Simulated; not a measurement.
**BH₃SeSn: single points with varied inputs**

Aim: run BH₃SeSn under a spread of inputs, and see what each costs and gives.

Computed with an electronic-structure code, Gaussian basis. Level: the settings change from run to run.

1 further run of the same task is left out (for a known fault of the program).

## (1) The relaxed structure

An earlier PBE0-D4 in a triple-zeta def2 set relaxation fixed the geometry. Sn takes a core potential in def2 sets; no spin-orbit term is included.

SMILES `[BH]1[Se][SnH2]1`, 6 atoms, charge 0, spin multiplicity 1.

Atoms are counted from 1 here; the program's logs count them from 0.

Bond lengths: B1–Se2 1.867 Å, B1–Sn3 2.205 Å, B1–H4 1.185 Å, Se2–Sn3 2.670 Å, Sn3–H5 1.706 Å, Sn3–H6 1.706 Å. Angles: Se2–B1–Sn3 81.5°, Se2–B1–H4 137.6°, Sn3–B1–H4 140.9°, B1–Se2–Sn3 54.7°, B1–Sn3–Se2 43.7°, B1–Sn3–H5 123.6°, B1–Sn3–H6 123.6°, Se2–Sn3–H5 106.4°, Se2–Sn3–H6 106.4°, H5–Sn3–H6 109.2°.

Coordinates:

```
B    -0.7939   -1.0289   -0.3483
Se    0.8423   -1.6652    0.2862
Sn    0.1667    0.9095    0.0764
H    -1.8083   -1.4815   -0.7607
H     1.3300    1.6302   -0.9417
H     0.3052    1.5721    1.6419
```

## (2) RPA/def2-TZVPP

This run has correlated electrons set to all, high accuracy.

File in.yaml:

```yaml
crystal:
  periodic: [false, false, false]
  atoms:
    - {symbol: B, position_ang: [-0.793936, -1.028945, -0.348317]}
    - {symbol: Se, position_ang: [0.842323, -1.665231, 0.286222]}
    - {symbol: Sn, position_ang: [0.166702, 0.909463, 0.076359]}
    - {symbol: H, position_ang: [-1.808310, -1.481519, -0.760739]}
    - {symbol: H, position_ang: [1.329998, 1.630189, -0.941704]}
    - {symbol: H, position_ang: [0.305222, 1.572143, 1.641880]}
basis:
  gaussian: {orbitals: def2-TZVPP}
hamiltonian: {xc: {name: HF}}
correlation: {method: rpa, electrons: all}
accuracy: high
```

The run is started by

```
> dft run in.yaml --threads 2 --pin off --events-out ev --progress --plain --max-ram 4352MiB
```

Log:

```text
Functional definition: HF
  name "HF"
  cite "Fock, Z. Phys. 61, 126 (1930) doi:10.1007/BF01340294"
  parent pbe
  exchange = exact_x
  correlation = 0
2931 factors; integrals over basis functions are off by at most 4.6e-9 eV
mean field evaluation 1: about -71826.4849 eV, gradient 1.5e1 eV
mean field evaluation 2: about -71826.6193 eV, gradient 1.5e1 eV
mean field evaluation 4: about -71827.6789 eV, gradient 3.1e0 eV
mean field evaluation 8: about -71827.7075 eV, gradient 1.6e-1 eV
mean field evaluation 16: about -71827.7077 eV, gradient 3.5e-8 eV
mean field -71827.70771368 eV, -2639.6195719090 hartree, gradient 3.5e-8 eV, S^2 0.000000; 0 other end points of the search recorded, 0 dependent functions left out
reference -71827.70771368 eV, -2639.6195719090 hartree; 32, 32 occupied and 139, 139 virtual orbitals, 2931 factors
Total energy: -71853.59025756 eV, -2640.5707378525 hartree
```

Run time: 25 s. Hardware: 2 threads of Arm Neoverse V2, shared host; peak memory 1.2 GiB.

## (3) HF/def2-mTZVPP

Set apart from the defaults: charge +1, multiplicity 2, atoms shaken by 0.15 Å.

File in.yaml:

```yaml
crystal:
  periodic: [false, false, false]
  atoms:
    - {symbol: B, position_ang: [-0.818125, -0.878016, -0.241465]}
    - {symbol: Se, position_ang: [0.724266, -1.988447, 0.367040]}
    - {symbol: Sn, position_ang: [0.096180, 0.910302, -0.142360]}
    - {symbol: H, position_ang: [-1.866296, -1.561837, -0.999654]}
    - {symbol: H, position_ang: [1.395752, 1.561079, -0.892095]}
    - {symbol: H, position_ang: [0.407287, 1.475295, 1.596069]}
basis:
  gaussian: {orbitals: def2-mTZVPP}
total_charge: 1
magnetization: {spin_polarized: true, initial_magnetization: 1}
hamiltonian: {xc: {name: HF}}
output: {forces: true}
```

Same command.

Log (excerpt; [...] marks lines left out):

```text
Functional definition: HF
  name "HF"
  cite "Fock, Z. Phys. 61, 126 (1930) doi:10.1007/BF01340294"
  parent pbe
[...]
1074 factors; integrals over basis functions are off by at most 7.0e-4 eV
[...]
mean field -71818.10868487 eV, -2639.2668141066 hartree, gradient 2.0e-5 eV, S^2 0.774579; 2 other end points of the search recorded, 0 dependent functions left out
[...]
reference -71818.10868487 eV, -2639.2668141066 hartree; 32, 31 occupied and 74, 75 virtual orbitals, 1074 factors
Total energy: -71818.10868487 eV, -2639.2668141066 hartree
Atom 0 at    -0.818125    -0.878016    -0.241465 Å, force    -3.167318    -6.193302    -2.548420 eV/Å
Atom 1 at     0.724266    -1.988447     0.367040 Å, force    -1.325820     0.433244    -0.210717 eV/Å
Atom 2 at     0.096180     0.910302    -0.142360 Å, force     2.109606     3.741685     3.179585 eV/Å
Atom 3 at    -1.866296    -1.561837    -0.999654 Å, force     2.809339     2.035132     2.238897 eV/Å
Atom 4 at     1.395752     1.561079    -0.892095 Å, force     0.208726     0.408786    -1.017788 eV/Å
Atom 5 at     0.407287     1.475295     1.596069 Å, force    -0.634532    -0.425545    -1.641558 eV/Å
Dipole moment:    -0.356529     0.465586    -0.289661 e Å
```

It took 8.5 s on 2 threads of Arm Neoverse V2, shared host; peak memory 0.39 GiB.

Largest force 7.408 eV/Å, ⟨S²⟩ 0.775.

## (4) r2SCANh/def2-TZVPD

Set apart from the defaults: multiplicity 3, restricted open-shell orbitals, high accuracy.

File in.yaml:

```yaml
crystal:
  periodic: [false, false, false]
  atoms:
    - {symbol: B, position_ang: [-0.793936, -1.028945, -0.348317]}
    - {symbol: Se, position_ang: [0.842323, -1.665231, 0.286222]}
    - {symbol: Sn, position_ang: [0.166702, 0.909463, 0.076359]}
    - {symbol: H, position_ang: [-1.808310, -1.481519, -0.760739]}
    - {symbol: H, position_ang: [1.329998, 1.630189, -0.941704]}
    - {symbol: H, position_ang: [0.305222, 1.572143, 1.641880]}
basis:
  gaussian: {orbitals: def2-TZVPD}
magnetization: {spin_polarized: false, initial_magnetization: 2}
hamiltonian: {xc: {name: r2SCANh}}
accuracy: high
```

Launched as before.

Log (excerpt; [...] marks lines left out):

```text
Functional definition: r2SCANh
  name "r2SCANh"
  cite "Bursch, Neugebauer, Ehlert & Grimme, J. Chem. Phys. 156, 134105 (2022) doi:10.1063/5.0086040"
  cite "Furness, Kaplan, Ning, Perdew & Sun, J. Phys. Chem. Lett. 11, 8208 (2020) doi:10.1021/acs.jpclett.0c02405"
  cite "Furness, Kaplan, Ning, Perdew & Sun, J. Phys. Chem. Lett. 11, 9248 (2020) doi:10.1021/acs.jpclett.0c03077"
  parent r2scan
[...]
2975 factors; integrals over basis functions are off by at most 4.5e-9 eV
[...]
mean field -71904.36657479 eV, -2642.4367330934 hartree, gradient 1.1e-8 eV, S^2 2.000000; 9 other end points of the search recorded, 0 dependent functions left out
reference -71904.36658285 eV, -2642.4367333894 hartree; 33, 31 occupied and 144, 146 virtual orbitals, 2975 factors
Total energy: -71904.36658285 eV, -2642.4367333894 hartree
```

It took 3.6 min on 2 threads of Arm Neoverse V2, shared host; peak memory 1.4 GiB.

## (5) r2SCAN/def2-TZVPP

Options: unrestricted orbitals, a grid of angular degree 47, rVV10 dispersion, high accuracy.

Edit in.yaml of step 4 so:

```diff
@@ -10,5 +10,6 @@
 basis:
-  gaussian: {orbitals: def2-TZVPD}
-magnetization: {spin_polarized: false, initial_magnetization: 2}
-hamiltonian: {xc: {name: r2SCANh}}
+  gaussian: {orbitals: def2-TZVPP, final_grid: {core_spheres: 20, valence_spheres: 16, degree: 47}}
+magnetization: {spin_polarized: true, initial_magnetization: 0}
+hamiltonian: {xc: {name: r2SCAN}, dispersion: rvv10}
 accuracy: high
+output: {forces: true}
```

Same command.

Log (excerpt; [...] marks lines left out):

```text
Functional definition: r2SCAN+rVV10
  name "r2SCAN+rVV10"
  cite "Furness, Kaplan, Ning, Perdew & Sun, J. Phys. Chem. Lett. 11, 8208 (2020) doi:10.1021/acs.jpclett.0c02405"
  cite "Furness, Kaplan, Ning, Perdew & Sun, J. Phys. Chem. Lett. 11, 9248 (2020) doi:10.1021/acs.jpclett.0c03077"
  cite "Vydrov & Van Voorhis, J. Chem. Phys. 133, 244103 (2010) doi:10.1063/1.3521275"
  cite "Sabatini, Gorni & de Gironcoli, Phys. Rev. B 87, 041108(R) (2013) doi:10.1103/PhysRevB.87.041108"
  cite "Ning et al., Phys. Rev. B 106, 075422 (2022) doi:10.1103/PhysRevB.106.075422"
  parent "r2scan"
[...]
2931 factors; integrals over basis functions are off by at most 4.6e-9 eV
[...]
mean field -71905.13721958 eV, -2642.4650537671 hartree, gradient 6.4e-8 eV, S^2 0.000000; 0 other end points of the search recorded, 0 dependent functions left out
[...]
reference -71905.13722505 eV, -2642.4650539681 hartree; 32, 32 occupied and 139, 139 virtual orbitals, 2931 factors
Total energy: -71905.13722505 eV, -2642.4650539681 hartree
Atom 0 at    -0.793936    -1.028945    -0.348317 Å, force    -0.070905    -0.037421    -0.028901 eV/Å
Atom 1 at     0.842323    -1.665231     0.286222 Å, force     0.070297    -0.067263     0.026460 eV/Å
Atom 2 at     0.166702     0.909463     0.076359 Å, force    -0.093066     0.117614    -0.034303 eV/Å
Atom 3 at    -1.808310    -1.481519    -0.760739 Å, force     0.026868     0.016668     0.010977 eV/Å
Atom 4 at     1.329998     1.630189    -0.941704 Å, force     0.033498    -0.014696     0.012571 eV/Å
Atom 5 at     0.305222     1.572143     1.641880 Å, force     0.033308    -0.014901     0.013196 eV/Å
Dipole moment:    -0.124126     0.262764    -0.043298 e Å
```

Wall time 39 s (2 threads of Arm Neoverse V2, shared host); peak memory 0.76 GiB.

Largest force 0.154 eV/Å, dipole 1.41 D, ⟨S²⟩ 0.000.

## (6) PBE0-DH/def2-mTZVP

Options: charge -1, multiplicity 2.

Edit in.yaml of step 5 so:

```diff
@@ -10,6 +10,6 @@
 basis:
-  gaussian: {orbitals: def2-TZVPP, final_grid: {core_spheres: 20, valence_spheres: 16, degree: 47}}
-magnetization: {spin_polarized: true, initial_magnetization: 0}
-hamiltonian: {xc: {name: r2SCAN}, dispersion: rvv10}
-accuracy: high
+  gaussian: {orbitals: def2-mTZVP}
+total_charge: -1
+magnetization: {spin_polarized: true, initial_magnetization: 1}
+hamiltonian: {xc: {name: PBE0-DH}}
 output: {forces: true}
```

The command is unchanged.

Log (excerpt; [...] marks lines left out):

```text
Functional definition: PBE0-DH
  name "PBE0-DH"
  cite "Brémond & Adamo, J. Chem. Phys. 135, 024106 (2011) doi:10.1063/1.3604569"
  cite "Perdew, Burke & Ernzerhof, Phys. Rev. Lett. 77, 3865 (1996) doi:10.1103/PhysRevLett.77.3865"
[...]
1040 factors; integrals over basis functions are off by at most 7.9e-4 eV
[...]
mean field -71890.42832117 eV, -2641.9245117206 hartree, gradient 6.1e-6 eV, S^2 0.763033; 4 other end points of the search recorded, 0 dependent functions left out
14 core orbitals not correlated: weight in the atoms' cores, before any rotation towards them, 1.000 or more for the frozen orbitals, at most 0.000 for the correlated occupied ones
reference -71890.42834362 eV, -2641.9245125456 hartree; 19, 18 occupied and 67, 68 virtual orbitals, 1040 factors
second order -15.38385137 eV of doubles, -0.00000000 eV of singles
[...]
Total energy: -71892.35132504 eV, -2641.9951808094 hartree
Atom 0 at    -0.793936    -1.028945    -0.348317 Å, force    -1.641658     0.679299    -0.635507 eV/Å
Atom 1 at     0.842323    -1.665231     0.286222 Å, force     1.848002    -0.467845     0.722269 eV/Å
Atom 2 at     0.166702     0.909463     0.076359 Å, force    -0.880537    -0.879682    -0.369051 eV/Å
Atom 3 at    -1.808310    -1.481519    -0.760739 Å, force    -0.085091     0.119402    -0.031135 eV/Å
Atom 4 at     1.329998     1.630189    -0.941704 Å, force     0.444383     0.278125    -0.006418 eV/Å
Atom 5 at     0.305222     1.572143     1.641880 Å, force     0.314900     0.270700     0.319843 eV/Å
Dipole moment:     0.246351     0.623311     0.111784 e Å
```

It took 16 s on 2 threads of Arm Neoverse V2, shared host; peak memory 0.36 GiB.

Largest force 2.039 eV/Å, ⟨S²⟩ 0.763.

## (7) PBE-QIDH/STO-3G

Edit in.yaml of step 6 so:

```diff
@@ -10,6 +10,4 @@
 basis:
-  gaussian: {orbitals: def2-mTZVP}
-total_charge: -1
-magnetization: {spin_polarized: true, initial_magnetization: 1}
-hamiltonian: {xc: {name: PBE0-DH}}
+  gaussian: {orbitals: STO-3G}
+hamiltonian: {xc: {name: PBE-QIDH}}
 output: {forces: true}
```

Same command.

Log (excerpt; [...] marks lines left out):

```text
Functional definition: PBE-QIDH
  name "PBE-QIDH"
  cite "Brémond, Sancho-García, Pérez-Jiménez & Adamo, J. Chem. Phys. 141, 031101 (2014) doi:10.1063/1.4890314"
  cite "Perdew, Burke & Ernzerhof, Phys. Rev. Lett. 77, 3865 (1996) doi:10.1103/PhysRevLett.77.3865"
[...]
648 factors; integrals over basis functions are off by at most 6.9e-5 eV
[...]
mean field -227635.36795211 eV, -8365.4454754457 hartree, gradient 1.1e-6 eV, S^2 0.000000; 0 other end points of the search recorded, 0 dependent functions left out
28 core orbitals not correlated: weight in the atoms' cores, before any rotation towards them, 1.000 or more for the frozen orbitals, at most 0.000 for the correlated occupied ones
reference -227635.36795827 eV, -8365.4454756724 hartree; 18, 18 occupied and 7, 7 virtual orbitals, 648 factors
second order -3.58665924 eV of doubles, -0.00000000 eV of singles
[...]
Total energy: -227636.56351135 eV, -8365.4894114377 hartree
Atom 0 at    -0.793936    -1.028945    -0.348317 Å, force     0.471870     0.561521     0.199858 eV/Å
Atom 1 at     0.842323    -1.665231     0.286222 Å, force    -1.119329     1.465696    -0.410668 eV/Å
Atom 2 at     0.166702     0.909463     0.076359 Å, force     1.160096    -1.136687     0.434387 eV/Å
Atom 3 at    -1.808310    -1.481519    -0.760739 Å, force     0.651678     0.101912     0.260642 eV/Å
Atom 4 at     1.329998     1.630189    -0.941704 Å, force    -0.936544    -0.516153     0.651221 eV/Å
Atom 5 at     0.305222     1.572143     1.641880 Å, force    -0.227771    -0.476289    -1.135439 eV/Å
Dipole moment:    -0.083625     0.474824    -0.022441 e Å
```

It took 2.5 s on 2 threads of Arm Neoverse V2, shared host; peak memory 0.35 GiB.

Largest force 1.889 eV/Å, dipole 2.32 D.

## (8) PBEsol/ANO-RCC-VTZP

Options: unrestricted orbitals, D3(BJ) with three-body dispersion, high accuracy.

Edit in.yaml of step 7 so:

```diff
@@ -10,4 +10,5 @@
 basis:
-  gaussian: {orbitals: STO-3G}
-hamiltonian: {xc: {name: PBE-QIDH}}
-output: {forces: true}
+  gaussian: {orbitals: ANO-RCC-VTZP}
+magnetization: {spin_polarized: true, initial_magnetization: 0}
+hamiltonian: {xc: {name: PBEsol}, dispersion: d3bjatm}
+accuracy: high
```

The command is unchanged.

Log:

```text
Functional definition: PBEsol
  name "PBEsol"
  cite "Perdew et al., Phys. Rev. Lett. 100, 136406 (2008) doi:10.1103/PhysRevLett.100.136406"
  cite "Perdew, Burke & Ernzerhof, Phys. Rev. Lett. 77, 3865 (1996) doi:10.1103/PhysRevLett.77.3865"
  parent pbesol
  exchange = pbesol_x
  correlation = pbesol_c
3370 factors; integrals over basis functions are off by at most 4.7e-9 eV
mean field evaluation 1: about -234764.2098 eV, gradient 2.8e1 eV
mean field evaluation 2: about -234751.8450 eV, gradient 4.9e1 eV
mean field evaluation 4: about -234768.7996 eV, gradient 3.9e0 eV
mean field evaluation 8: about -234768.8600 eV, gradient 2.0e-1 eV
mean field evaluation 16: about -234768.8602 eV, gradient 3.7e-5 eV
mean field -234768.86015389 eV, -8627.5964786066 hartree, gradient 1.6e-8 eV, S^2 0.000000; 0 other end points of the search recorded, 0 dependent functions left out
reference -234768.86016183 eV, -8627.5964788984 hartree; 46, 46 occupied and 137, 137 virtual orbitals, 3370 factors
Total energy: -234768.92411342 eV, -8627.5988290761 hartree
Relativity: scalar
```

Wall time 2.2 min (2 threads of Arm Neoverse V2, shared host); peak memory 0.99 GiB.

⟨S²⟩ 0.000.

## (9) rPW86-PBE/def2-TZVP

This run has charge +1, multiplicity 2, D3(BJ) dispersion, the search for lower states set to off.

Edit in.yaml of step 8 so:

```diff
@@ -10,5 +10,7 @@
 basis:
-  gaussian: {orbitals: ANO-RCC-VTZP}
-magnetization: {spin_polarized: true, initial_magnetization: 0}
-hamiltonian: {xc: {name: PBEsol}, dispersion: d3bjatm}
-accuracy: high
+  gaussian: {orbitals: def2-TZVP}
+total_charge: 1
+magnetization: {spin_polarized: true, initial_magnetization: 1}
+hamiltonian: {xc: {name: rPW86-PBE}, dispersion: d3bj}
+scf: {lower_state_search: off}
+output: {forces: true}
```

Same command.

Log (excerpt; [...] marks lines left out):

```text
Functional definition: rPW86-PBE
  name "rPW86-PBE"
  cite "Murray, Lee & Langreth, J. Chem. Theory Comput. 5, 2754 (2009) doi:10.1021/ct900365q"
  cite "Perdew, Burke & Ernzerhof, Phys. Rev. Lett. 77, 3865 (1996) doi:10.1103/PhysRevLett.77.3865"
  parent pbe
[...]
1076 factors; their error is unknown
[...]
mean field -71928.06390075 eV, -2643.3075937598 hartree, gradient 4.7e-6 eV, S^2 0.752143; 0 other end points of the search recorded, 0 dependent functions left out
[...]
reference -71928.06401488 eV, -2643.3075979538 hartree; 32, 31 occupied and 115, 116 virtual orbitals, 1076 factors
Total energy: -71928.20309595 eV, -2643.3127090892 hartree
Atom 0 at    -0.793936    -1.028945    -0.348317 Å, force     0.280593    -2.089935     0.064240 eV/Å
Atom 1 at     0.842323    -1.665231     0.286222 Å, force    -0.538081    -0.361619    -0.221568 eV/Å
Atom 2 at     0.166702     0.909463     0.076359 Å, force     0.918529     1.847148     0.405894 eV/Å
Atom 3 at    -1.808310    -1.481519    -0.760739 Å, force    -0.186956     0.455560    -0.063856 eV/Å
Atom 4 at     1.329998     1.630189    -0.941704 Å, force    -0.140404     0.079967    -0.335828 eV/Å
Atom 5 at     0.305222     1.572143     1.641880 Å, force    -0.333680     0.068878     0.151117 eV/Å
Dipole moment:    -0.266839     0.158171    -0.102235 e Å
Checks for a lower state left out: stability, starts, cluster_reference, orbital_swaps, neighbouring_geometries, increment
```

Wall time 7 s (2 threads of Arm Neoverse V2, shared host); peak memory 0.35 GiB.

Largest force 2.110 eV/Å, ⟨S²⟩ 0.752.

## (10) wPBEh/def2-TZVPD

Options: high accuracy, the search for lower states set to off.

Edit in.yaml of step 9 so:

```diff
@@ -10,7 +10,5 @@
 basis:
-  gaussian: {orbitals: def2-TZVP}
-total_charge: 1
-magnetization: {spin_polarized: true, initial_magnetization: 1}
-hamiltonian: {xc: {name: rPW86-PBE}, dispersion: d3bj}
+  gaussian: {orbitals: def2-TZVPD}
+hamiltonian: {xc: {name: wPBEh}}
+accuracy: high
 scf: {lower_state_search: off}
-output: {forces: true}
```

The command is unchanged.

Log (excerpt; [...] marks lines left out):

```text
Functional definition: wPBEh
  name "wPBEh"
  cite "Heyd, Scuseria & Ernzerhof, J. Chem. Phys. 118, 8207 (2003) doi:10.1063/1.1564060"
  cite "Krukau, Vydrov, Izmaylov & Scuseria, J. Chem. Phys. 125, 224106 (2006) doi:10.1063/1.2404663"
  cite "Heyd & Scuseria, J. Chem. Phys. 120, 7274 (2004) doi:10.1063/1.1668634"
  cite "Ernzerhof & Perdew, J. Chem. Phys. 109, 3313 (1998) doi:10.1063/1.476928"
  cite "Perdew, Burke & Ernzerhof, Phys. Rev. Lett. 77, 3865 (1996) doi:10.1103/PhysRevLett.77.3865"
  parent pbe
[...]
2975 factors; integrals over basis functions are off by at most 4.5e-9 eV
163 factors; integrals over basis functions are off by at most 1.6e-9 eV
[...]
mean field -71897.45224039 eV, -2642.1826359909 hartree, gradient 2.3e-8 eV, S^2 0.000000; 0 other end points of the search recorded, 0 dependent functions left out
reference -71897.45224583 eV, -2642.1826361908 hartree; 32, 32 occupied and 145, 145 virtual orbitals, 2975 factors
Total energy: -71897.45224583 eV, -2642.1826361908 hartree
Checks for a lower state left out: stability, starts, cluster_reference, orbital_swaps, neighbouring_geometries, increment
```

Wall time 11 s (2 threads of Arm Neoverse V2, shared host); peak memory 0.82 GiB.

## (11) All runs side by side

| level | charge | multiplicity | geometry | functions | energy (eV) | time |
| --- | --- | --- | --- | --- | --- | --- |
| RPA/def2-TZVPP | 0 | 1 | relaxed | 171 | -71853.590 | 25 s |
| HF/def2-mTZVPP | 1 | 2 | shaken | 106 | -71818.109 | 8.5 s |
| r2SCANh/def2-TZVPD | 0 | 3 | relaxed | 177 | -71904.367 | 3.6 min |
| r2SCAN/def2-TZVPP | 0 | 1 | relaxed | 171 | -71905.137 | 39 s |
| PBE0-DH/def2-mTZVP | -1 | 2 | relaxed | 100 | -71892.351 | 16 s |
| PBE-QIDH/STO-3G | 0 | 1 | relaxed | 53 | -227636.564 | 2.5 s |
| PBEsol/ANO-RCC-VTZP | 0 | 1 | relaxed | 183 | -234768.924 | 2.2 min |
| rPW86-PBE/def2-TZVP | 1 | 2 | relaxed | 147 | -71928.203 | 7 s |
| wPBEh/def2-TZVPD | 0 | 1 | relaxed | 177 | -71897.452 | 11 s |

## (12) Results

| quantity | value |
| --- | --- |
| runs | 9 |
| quickest | PBE-QIDH/STO-3G, 2.5 s |
| slowest | r2SCANh/def2-TZVPD, 3.6 min |
| spread of total energies, same state and geometry | 162915.3 eV |
| dipole, same state and geometry | 1.41 to 2.32 D |

What this shows: Run time spans a factor of 85, from PBE-QIDH/STO-3G to r2SCANh/def2-TZVPD. The jobs differ in tasks and options as well as level. Total energies at one charge and spin differ by 162915 eV between levels, so only differences within one level mean anything. Some of these runs are scalar-relativistic and others not, which shifts the totals of all-electron atoms past neon by eV; core potentials, where a basis has them, take the core out of the total altogether. At the PBE0-D4/def2-TZVP geometry and in the same state, runs without warnings or point charges leave forces up to 1.89 eV/Å (PBE-QIDH/STO-3G).
